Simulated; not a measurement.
# Rh: grain boundaries, part 2 of 4

The question, for Rh: the energy and extra width of a symmetric tilt boundary. The parent is relaxed first.

DFT PBE, scalar-relativistic, plane waves, PAW. Earlier steps stand in the parts before.

### Step 4. Full relaxation

The COD entry's cell or inner coordinates are ideal or old and differ from later refinements, so a difference from it is no clean test against experiment.

The input, input.yaml:

```yaml
crystal:
  lattice:
    - [0.0, 1.9178870367, 1.9178870367]
    - [1.9178870367, 0.0, 1.9178870367]
    - [1.9178870367, 1.9178870367, 0.0]
  atoms:
    - { symbol: Rh, position: [0.0, 0.0, 0.0] }
basis:
  ecutwfc: 420
kpoints:
  mp_grid: { grid: [18, 18, 18] }
hamiltonian:
  xc: pbe
scf:
  occupations: { method: gaussian, width: 0.1 }
output:
  forces: true
  stress: true
  eigenvalues: true
relax:
  adjacent_minimum: "off"
  f_tol: 0.005
  max_steps: 80
  cell: { stress_tol: 0.05 }
```

The run is started by

```console
$ dft run input.yaml --threads 2 --pin off --max-ram 5120MiB --backend cpu --events-out ev --progress --plain --runs-dir out
```

Standard output:

```text
Warning: RAYON_NUM_THREADS=2 ignored (pool sized by the plan → 2); use --threads N
Engine: dft, x86_64-unknown-linux-gnu
Pseudopotentials: kind: paw
Pseudopotential: Rh, paw, valence charge 17, recommended cutoff 420 eV (normal), Rh.paw
Functional definition: PBE
  parameter kappa = 0.804
  parameter beta = 0.06672455060314922
  exchange = pbe_x(kappa = kappa, mu = beta*pi^2/3)
  correlation = pbe_c(beta = beta)
Crystal: 1 atoms, lattice volume = 14.109 Å³
Basis set: ecut = 420 eV, 283 PW (Γ), exchange–correlation on 40×40×40 points (8 copies of the dense FFT grid, shifted against one another)
Bands: 13, of which v1, the nominal top of the filled ones, is band 9 counted from 1 (8 counted from 0)
Symmetry: 48 space group operations
Space group: Fm-3m (ITA 225), of the structure as read, at distance tolerance 2.4e-5 Å
k-points: 195 of 5832
Non-local potential: Rh, projectors of the file, l = 0: 3, l = 1: 2, l = 2: 2, l = 3: 1
PAW form: soft (Blöchl's): semilocal exchange-correlation on the pseudo side does not see the compensation charge
PAW one-centre angular grid: Rh, 590 points (default); XC on 64 Gauss nodes
Initial density: superposition of atomic densities (neutral atoms: chi_scale 0, normalization atom), corrected by the library's trained network
Initial wavefunctions: pseudopotential atomic-orbital guess
Functional: x = pbe(κ = 0.804, μ = 0.2195149727645171), c = pbe(β = 0.06672455060314922)
SCF iter   1: F=—  HF=-6402.891845 eV  |F-HF|=—  |Δ(HF+E_count)|=         —  Δρ=2.63e-3  dr2=2.05e-4  ethr=1.77e-3  ⟨swp⟩=5.0  Hψ=14038  notcnv=0
preconditioner: auto → none  [metal: Δε(μ)=0.008 eV  Ē_g=13.738 eV  σ=0.100 eV  W_gap=0.05  n_scr=0 (ndim 8)  ℏωp=29.7 eV  f_vac=0.000  D(μ)=1.44/eV (n_scr^D=14)]
SCF iter   2: F=—  HF=-6402.891915 eV  |F-HF|=—  |Δ(HF+E_count)|=   7.03e-5  Δρ=1.37e-3  dr2=5.11e-5  ethr=1.21e-6  ⟨swp⟩=2.7  Hψ=5866  notcnv=0
SCF iter   3: F=—  HF=-6402.891927 eV  |F-HF|=—  |Δ(HF+E_count)|=   1.22e-5  Δρ=6.21e-4  dr2=1.13e-5  ethr=3.00e-7  ⟨swp⟩=2.0  Hψ=3380  notcnv=0
SCF iter   4: F=—  HF=-6402.891935 eV  |F-HF|=—  |Δ(HF+E_count)|=   8.06e-6  Δρ=6.74e-5  dr2=3.39e-7  ethr=6.63e-8  ⟨swp⟩=2.5  Hψ=3866  notcnv=0
iter 5 did not close the SCF: its close was put off for the readings that it lacked (scf_convergence_deferred on its scf_iter line)
SCF iter   5: F=-6402.891935 eV  HF=-6402.891935 eV  |F-HF|=4.65e-9  |Δ(HF+E_count)|=   1.85e-8  Δρ=1.39e-5  dr2=1.09e-8  ethr=2.00e-9  ⟨swp⟩=2.1  Hψ=3647  notcnv=0
SCF iter   6: F=-6402.891935 eV  HF=-6402.891935 eV  |F-HF|=9.37e-11  |Δ(HF+E_count)|=   2.38e-9  Δρ=1.40e-6  dr2=1.66e-10  ethr=6.41e-11  ⟨swp⟩=2.7  Hψ=8378  notcnv=0
SCF 1 converged in 6 iterations: F = -6402.891935 eV  dr2 = 1.66e-10
relax step   1: F+E_penalty+E_count = -6402.89193547 eV  Δ(F+E_penalty+E_count) = +0.000e0 eV  max|allowed force component| = 0.000e0 eV/Å  Δτ_max = 0.0000 Å  P = -1.162 GPa  Ω = 14.109 Å³  (6 SCF iters, dr2 threshold 1.00e-7 eV, accepted)
Crystal: 1 atoms, lattice volume = 13.989 Å³
Initial density: handed on by an earlier stage of this run
Initial wavefunctions: those handed on with the density
iter 1 solved again at ethr=5.30e-7 eV; its pass at ethr=3.10e-3 eV (dr2=9.01e-5 eV) is discarded
SCF iter   1: F=—  HF=-6402.892095 eV  |F-HF|=—  |Δ(HF+E_count)|=         —  Δρ=8.43e-4  dr2=9.04e-5  ethr=5.30e-7  ⟨swp⟩=2.0  Hψ=16853  notcnv=0
preconditioner: auto → none  [metal: Δε(μ)=0.010 eV  Ē_g=13.827 eV  σ=0.100 eV  W_gap=0.06  n_scr=0 (ndim 8)  ℏωp=29.8 eV  f_vac=0.000  D(μ)=1.42/eV (n_scr^D=14)]
SCF iter   2: F=—  HF=-6402.892076 eV  |F-HF|=—  |Δ(HF+E_count)|=   1.89e-5  Δρ=4.10e-4  dr2=1.04e-5  ethr=5.30e-7  ⟨swp⟩=2.2  Hψ=3588  notcnv=0
SCF iter   3: F=—  HF=-6402.892074 eV  |F-HF|=—  |Δ(HF+E_count)|=   2.07e-6  Δρ=1.68e-4  dr2=1.29e-6  ethr=6.13e-8  ⟨swp⟩=2.7  Hψ=3920  notcnv=0
SCF iter   4: F=-6402.892074 eV  HF=-6402.892074 eV  |F-HF|=6.67e-9  |Δ(HF+E_count)|=   3.54e-7  Δρ=1.54e-5  dr2=7.65e-9  ethr=5.88e-10  ⟨swp⟩=3.0  Hψ=9140  notcnv=0
SCF 2 converged in 4 iterations: F = -6402.892074 eV  dr2 = 7.65e-9
relax step   2: F+E_penalty+E_count = -6402.89207408 eV  Δ(F+E_penalty+E_count) = -1.386e-4 eV  max|allowed force component| = 0.000e0 eV/Å  Δτ_max = 0.0000 Å  P = +1.030 GPa  Ω = 13.989 Å³  energy of the carried Pulay correction = +8.179e-5 eV  (4 SCF iters, dr2 threshold 1.00e-7 eV, accepted)
Crystal: 1 atoms, lattice volume = 14.045 Å³
iter 1 solved again at ethr=1.08e-7 eV; its pass at ethr=3.10e-3 eV (dr2=1.83e-5 eV) is discarded
SCF iter   1: F=—  HF=-6402.892219 eV  |F-HF|=—  |Δ(HF+E_count)|=         —  Δρ=3.88e-4  dr2=1.97e-5  ethr=1.08e-7  ⟨swp⟩=2.0  Hψ=16418  notcnv=0
preconditioner: auto → none  [metal: Δε(μ)=0.009 eV  Ē_g=13.787 eV  σ=0.100 eV  W_gap=0.05  n_scr=0 (ndim 8)  ℏωp=29.7 eV  f_vac=0.000  D(μ)=1.43/eV (n_scr^D=14)]
SCF iter   2: F=—  HF=-6402.892214 eV  |F-HF|=—  |Δ(HF+E_count)|=   4.63e-6  Δρ=1.88e-4  dr2=2.27e-6  ethr=1.08e-7  ⟨swp⟩=2.3  Hψ=3689  notcnv=0
SCF iter   3: F=—  HF=-6402.892214 eV  |F-HF|=—  |Δ(HF+E_count)|=   4.85e-7  Δρ=7.50e-5  dr2=2.62e-7  ethr=1.33e-8  ⟨swp⟩=2.6  Hψ=3902  notcnv=0
SCF iter   4: F=-6402.892214 eV  HF=-6402.892214 eV  |F-HF|=1.20e-9  |Δ(HF+E_count)|=   6.27e-8  Δρ=6.53e-6  dr2=1.36e-9  ethr=5.88e-10  ⟨swp⟩=3.6  Hψ=6823  notcnv=0
SCF 3 converged in 4 iterations: F = -6402.892214 eV  dr2 = 1.36e-9
relax step   3: F+E_penalty+E_count = -6402.89221359 eV  Δ(F+E_penalty+E_count) = -1.395e-4 eV  max|allowed force component| = 0.000e0 eV/Å  Δτ_max = 0.0000 Å  P = -0.010 GPa  Ω = 14.045 Å³  energy of the carried Pulay correction = +4.345e-5 eV  (4 SCF iters, dr2 threshold 1.00e-7 eV, accepted)
Initial wavefunctions: pseudopotential atomic-orbital guess (no wavefunctions were taken with the density)
iter 1 solved again at ethr=1.84e-8 eV; its pass at ethr=3.10e-3 eV (dr2=3.13e-6 eV) is discarded
SCF iter   1: F=—  HF=-6402.892170 eV  |F-HF|=—  |Δ(HF+E_count)|=         —  Δρ=1.56e-5  dr2=4.73e-9  ethr=1.84e-8  ⟨swp⟩=3.0  Hψ=20843  notcnv=0
preconditioner: auto → none  [metal: Δε(μ)=0.010 eV  Ē_g=13.786 eV  σ=0.100 eV  W_gap=0.05  n_scr=0 (ndim 8)  ℏωp=29.7 eV  f_vac=0.000  D(μ)=1.43/eV (n_scr^D=14)]
SCF iter   2: F=—  HF=-6402.892171 eV  |F-HF|=—  |Δ(HF+E_count)|=   2.59e-7  Δρ=7.70e-6  dr2=1.17e-9  ethr=2.78e-11  ⟨swp⟩=2.1  Hψ=4118  notcnv=0
SCF iter   3: F=—  HF=-6402.892171 eV  |F-HF|=—  |Δ(HF+E_count)|=   1.60e-9  Δρ=1.98e-6  dr2=4.57e-10  ethr=6.86e-12  ⟨swp⟩=2.2  Hψ=3567  notcnv=0
SCF iter   4: F=-6402.892171 eV  HF=-6402.892171 eV  |F-HF|=0.00e0  |Δ(HF+E_count)|=  9.64e-11  Δρ=4.01e-7  dr2=6.64e-12  ethr=1.00e-12  ⟨swp⟩=4.0  Hψ=11570  notcnv=0
SCF 4 converged in 4 iterations: F = -6402.892171 eV  dr2 = 6.64e-12
relax step   4: F+E_penalty+E_count = -6402.89217052 eV  Δ(F+E_penalty+E_count) = +4.307e-5 eV  max|allowed force component| = 0.000e0 eV/Å  Δτ_max = 0.0000 Å  P = -0.008 GPa  Ω = 14.045 Å³  stress off target by 8.32e-3 GPa  SCF on the basis re-selected at this cell (its energy is not comparable with the rows above)  (4 SCF iters)
basis re-selected at this cell: Δ(F+E_penalty+E_count) = +4.307e-5 eV, ΔP = +0.002 GPa vs the last step (what re-selecting the basis moved, of the pressure what is left beyond the Pulay correction that the steps carried, after the strain that the cell walked since its last selection, with what the two solves' SCF thresholds leave and, on support functions, any second-order correction that the steps lacked; it is no measure of the basis error at this ecutwfc). This SCF's stress stands 8.32e-3 GPa from its target on what of the cell is left free (relax.cell.stress_tol is 5.00e-2 GPa) and its largest allowed force component is 0.00e0 eV/Å (relax.f_tol is 5.00e-3 eV/Å): within both
SCF converged after 4 iterations
Free energy (F): -6402.892171 eV
Harris-Foulkes:  -6402.892171 eV  (|F-HF|=0.00e0)
Internal energy: -6402.885011 eV  (E = F + TS)
E sigma→0 (E₀):  -6402.888591 eV
Entropy (-TS):   -0.007160 eV (-7.160 meV/atom)
Fermi energy:    21.790081 eV
--- Per-component energies (eV) ---
  E_band       = -94.228446
  E_kinetic    = 572.781182
  E_local      = -1589.268706  (includes V_loc(G=0)·N_el)
  E_nonlocal   = 354.503952
  E_hartree    = 558.564398
  E_xc         = -221.765244
  E_vxc        = -278.387676  (∫ρ·V_xc dr)
  E_paw        = -3586.839653  (= ΣΔE_a)
  E_vpaw       = -270.986909  (= ΣTr[D̂ρ^β])
  E_aug_tail   = 0.000884  (compensation charges beyond the density's cutoff)
  E_ewald      = -2490.861824
  E_smearing   = -0.007160  (= −TS)
  E_closure    = -0.000000  (closes the sum)
  Σ components = -6402.892171   (vs F -6402.892171, Δ=0.00e0)
--- Forces (eV/Å), atoms counted from 1 ---
  atom   1  Rh    -0.00000000     0.00000000    -0.00000000
  max |Σ_I F_I| component: 5.75e-32 eV/Å
--- Stress (GPa, compression-positive) ---
       -0.008317      -0.000000      -0.000000
       -0.000000      -0.008317      -0.000000
       -0.000000      -0.000000      -0.008317
  P = ⅓ Tr σ = -0.0083 GPa (-0.083 kbar)
--- Band table (eV; the first three rows and the last of 195) ---
  k-point 0: bands = ["-57.0355", "-24.5299", "-24.5299", "-24.5299", "13.9782", "18.8025", "18.8025", "18.8025", "20.8187", "20.8187", "37.6074", "42.8292", "42.8292"]
  k-point 1: bands = ["-57.0324", "-24.5511", "-24.5328", "-24.5328", "14.1003", "18.7493", "18.8501", "18.8501", "20.7925", "20.7925", "37.7786", "42.1738", "43.0026"]
  k-point 2: bands = ["-57.0236", "-24.6119", "-24.5411", "-24.5411", "14.4513", "18.6159", "18.9745", "18.9745", "20.7363", "20.7363", "38.2342", "40.7854", "43.5073"]
  k-point 194: bands = ["-56.8986", "-25.0122", "-24.9443", "-24.7873", "16.8706", "17.6759", "18.5678", "20.6897", "22.7363", "30.4940", "31.9666", "32.8395", "34.2419"]
--- Relaxed structure (3 steps of the walk, 3 accepted, 1 SCFs on fresh bases) ---
  F+E_penalty+E_count = -6402.89217052 eV   max|allowed force component| = 0.000e0 eV/Å   (the final SCF, on the basis selected at the relaxed cell)
  cell:  # Å, volume = 14.0452 Å³
    - [-5.47752493536276e-34, 1.9149890288587685, 1.9149890288587685]
    - [1.9149890288587685, 1.5923037602798706e-34, 1.9149890288587685]
    - [1.9149890288587685, 1.9149890288587685, 3.2482996709709378e-34]
  atoms:
    - { symbol: Rh, position: [0.0, 0.0, 0.0] }
```

Wall time 1.7 s (2 threads of AMD EPYC 9R45 (Zen 5), shared host); peak memory 0.35 GiB.

Step by step:

```csv
step,E - E(step 1) (eV/cell),largest force component (eV/Å),pressure (GPa),volume (Å³)
1,0.0000,0.0000,-1.16,14.11
2,-0.0001,0.0000,1.03,13.99
3,-0.0003,0.0000,-0.01,14.05
4,-0.0002,0.0000,-0.01,14.05
```

Step 1 is the start. Step 4 repeats the geometry before it on a plane-wave basis chosen anew for that cell, so its energy need not be comparable with the rows above.

Lengths and angles in the start's conventional setting:

|  | before | after | change |
| --- | --- | --- | --- |
| a (Å) | 3.836 | 3.830 | -0.2 % |
| b (Å) | 3.836 | 3.830 | -0.2 % |
| c (Å) | 3.836 | 3.830 | -0.2 % |
| volume (Å³/atom) | 14.11 | 14.05 | -0.5 % |
| shortest distance (Å) | 2.712 | 2.708 | -0.2 % |
| space group (0.01 Å) | Fm-3m | Fm-3m | same |

The run keeps the 48 symmetry operations of the start, so it could not have lowered the symmetry.

### Step 5. The bulk in the plane's own cell

The same crystal, re-cut so that c stands normal to the (111) plane; its mesh matches that of the cells to come, so errors of the mesh cancel.

The input, input.yaml:

```yaml
crystal:
  lattice:
    - [2.7082034564, 0.0, 0.0]
    - [-1.3541017282, 2.3453729919, 0.0]
    - [0.0, 0.0, 6.6337165878]
  atoms:
    - { symbol: Rh, position: [0.0, 0.0, 0.0] }
    - { symbol: Rh, position: [0.3333333333, 0.6666666667, 0.3333333333] }
    - { symbol: Rh, position: [0.6666666667, 0.3333333333, 0.6666666667] }
basis:
  ecutwfc: 420
kpoints:
  mp_grid: { grid: [12, 12, 8] }
hamiltonian:
  xc: pbe
scf:
  occupations: { method: gaussian, width: 0.1 }
output:
  forces: true
  stress: true
  eigenvalues: true
```

The run is started by

```console
$ dft run input.yaml --threads 2 --pin off --max-ram 5120MiB --backend cpu --events-out ev --progress --plain --runs-dir out
```

Standard output, cut to the lines that bear on the results:

```text
Warning: RAYON_NUM_THREADS=2 ignored (pool sized by the plan → 2); use --threads N
[...]
Pseudopotentials: kind: paw
Pseudopotential: Rh, paw, valence charge 17, recommended cutoff 420 eV (normal), Rh.paw
Functional definition: PBE
[...]
Crystal: 3 atoms, lattice volume = 42.136 Å³
Basis set: ecut = 420 eV, 845 PW (Γ), exchange–correlation on 40×40×90 points (8 copies of the dense FFT grid, shifted against one another)
[...]
Fermi energy:    21.789964 eV
[...]
--- Forces (eV/Å), atoms counted from 1 ---
  atom   1  Rh    -0.00000000     0.00000000     0.00000000
  atom   2  Rh    -0.00000000     0.00000000     0.00000000
  atom   3  Rh     0.00000000    -0.00000000    -0.00000000
[...]
--- Stress (GPa, compression-positive) ---
       -0.169786      -0.000000      -0.000000
       -0.000000      -0.169786      -0.000000
       -0.000000      -0.000000       0.039699
  P = ⅓ Tr σ = -0.1000 GPa (-1.000 kbar)
--- Band table (eV; the first three rows and the last of 131) ---
[...]
```

Run time: 1 s. Hardware: 2 threads of AMD EPYC 9R45 (Zen 5), shared host; peak memory 0.43 GiB.

### Step 6. The bulk in the plane's own cell


Edit input.yaml of step 5 so:

```diff
@@ -12,3 +12,3 @@
 kpoints:
-  mp_grid: { grid: [12, 12, 8] }
+  mp_grid: { grid: [21, 21, 16] }
 hamiltonian:
```

The run is started by

```console
$ dft run input.yaml --threads 2 --pin off --max-ram 5120MiB --backend cpu --events-out ev --progress --plain --runs-dir out
```

Standard output, cut to the lines that bear on the results:

```text
Warning: RAYON_NUM_THREADS=2 ignored (pool sized by the plan → 2); use --threads N
[...]
Pseudopotentials: kind: paw
Pseudopotential: Rh, paw, valence charge 17, recommended cutoff 420 eV (normal), Rh.paw
Functional definition: PBE
[...]
Crystal: 3 atoms, lattice volume = 42.136 Å³
Basis set: ecut = 420 eV, 845 PW (Γ), exchange–correlation on 40×40×90 points (8 copies of the dense FFT grid, shifted against one another)
[...]
Fermi energy:    21.783384 eV
[...]
--- Forces (eV/Å), atoms counted from 1 ---
  atom   1  Rh    -0.00000000     0.00000000     0.00000000
  atom   2  Rh     0.00000000     0.00000000     0.00000000
  atom   3  Rh     0.00000000     0.00000000    -0.00000000
[...]
--- Stress (GPa, compression-positive) ---
       -0.004208      -0.000000      -0.000000
        0.000000      -0.004208      -0.000000
       -0.000000       0.000000      -0.054155
  P = ⅓ Tr σ = -0.0209 GPa (-0.209 kbar)
--- Band table (eV; the first three rows and the last of 691) ---
[...]
```

Run time: 4.7 s. Hardware: 2 threads of AMD EPYC 9R45 (Zen 5), shared host; peak memory 0.88 GiB.

### Step 7. The Σ3 (111) boundary, mirror on a plane, shift [0, 0]

One grain is mirrored in the boundary plane and shifted (fractions of the plane's cell), atoms that come too close are joined, and the cell holds two boundaries. Atoms and the cell's height relax; energies count from the bulk on a matched mesh, -6402.8904 eV an atom.

The cell holds 12 Rh: a = 2.708 Å, b = 2.708 Å, c = 26.535 Å, α = 90.00°, β = 90.00°, γ = 120.00°.

### Step 8. The relaxation run

The input, input.yaml:

```yaml
crystal:
  lattice:
    - [2.7082034564, 0.0, 0.0]
    - [-1.3541017282, 2.3453729919, 0.0]
    - [0.0, 0.0, 26.5348663514]
  atoms:
    - { symbol: Rh, position: [0.0, 0.0, 0.0] }
    - { symbol: Rh, position: [0.3333333333, 0.6666666667, 0.0833333333] }
    - { symbol: Rh, position: [0.6666666667, 0.3333333333, 0.1666666667] }
    - { symbol: Rh, position: [0.0, 1.0, 0.25] }
    - { symbol: Rh, position: [0.3333333333, 0.6666666667, 0.3333333333] }
    - { symbol: Rh, position: [0.6666666667, 0.3333333333, 0.4166666667] }
    - { symbol: Rh, position: [0.3333333333, 0.6666666667, 0.9166666667] }
    - { symbol: Rh, position: [0.6666666667, 0.3333333333, 0.8333333333] }
    - { symbol: Rh, position: [0.0, 1.0, 0.75] }
    - { symbol: Rh, position: [0.3333333333, 0.6666666667, 0.6666666667] }
    - { symbol: Rh, position: [0.6666666667, 0.3333333333, 0.5833333333] }
    - { symbol: Rh, position: [0.0, 1.0, 0.5] }
basis:
  ecutwfc: 420
kpoints:
  mp_grid: { grid: [12, 12, 2] }
hamiltonian:
  xc: pbe
scf:
  occupations: { method: gaussian, width: 0.1 }
output:
  forces: true
  stress: true
  eigenvalues: true
  populations: true
  write_density: true
  write_potential: true
  elf: true
  volumetric_format: npy
relax:
  adjacent_minimum: "off"
  f_tol: 0.02
  max_steps: 60
  cell: { fix: [a, b, alpha, beta, gamma], stress_tol: 0.1 }
```

The run is started by

```console
$ dft run input.yaml --threads 2 --pin off --max-ram 5120MiB --backend cpu --events-out ev --progress --plain --runs-dir out
```

Standard output, cut to the lines that bear on the results:

```text
Warning: RAYON_NUM_THREADS=2 ignored (pool sized by the plan → 2); use --threads N
[...]
Pseudopotentials: kind: paw
Pseudopotential: Rh, paw, valence charge 17, recommended cutoff 420 eV (normal), Rh.paw
Functional definition: PBE
[...]
Crystal: 12 atoms, lattice volume = 168.543 Å³
Basis set: ecut = 420 eV, 3323 PW (Γ), exchange–correlation on 40×40×360 points (8 copies of the dense FFT grid, shifted against one another)
[...]
relax step   4: F+E_penalty+E_count = -76834.64971308 eV  Δ(F+E_penalty+E_count) = -5.108e-5 eV  max|allowed force component| = 6.688e-4 eV/Å  Δτ_max = 0.0000 Å  P = -0.036 GPa  Ω = 168.613 Å³  fix = [a, b, alpha, beta, gamma]  reactions: a -0.054, b -0.054 GPa  stress off target by [...]
SCF converged after 8 iterations
Free energy (F): -76834.649713 eV
[...]
E sigma→0 (E₀):  -76834.614828 eV
Entropy (-TS):   -0.069771 eV (-5.814 meV/atom)
Fermi energy:    21.781554 eV
[...]
```

(Part 2 of 4 ends here.)
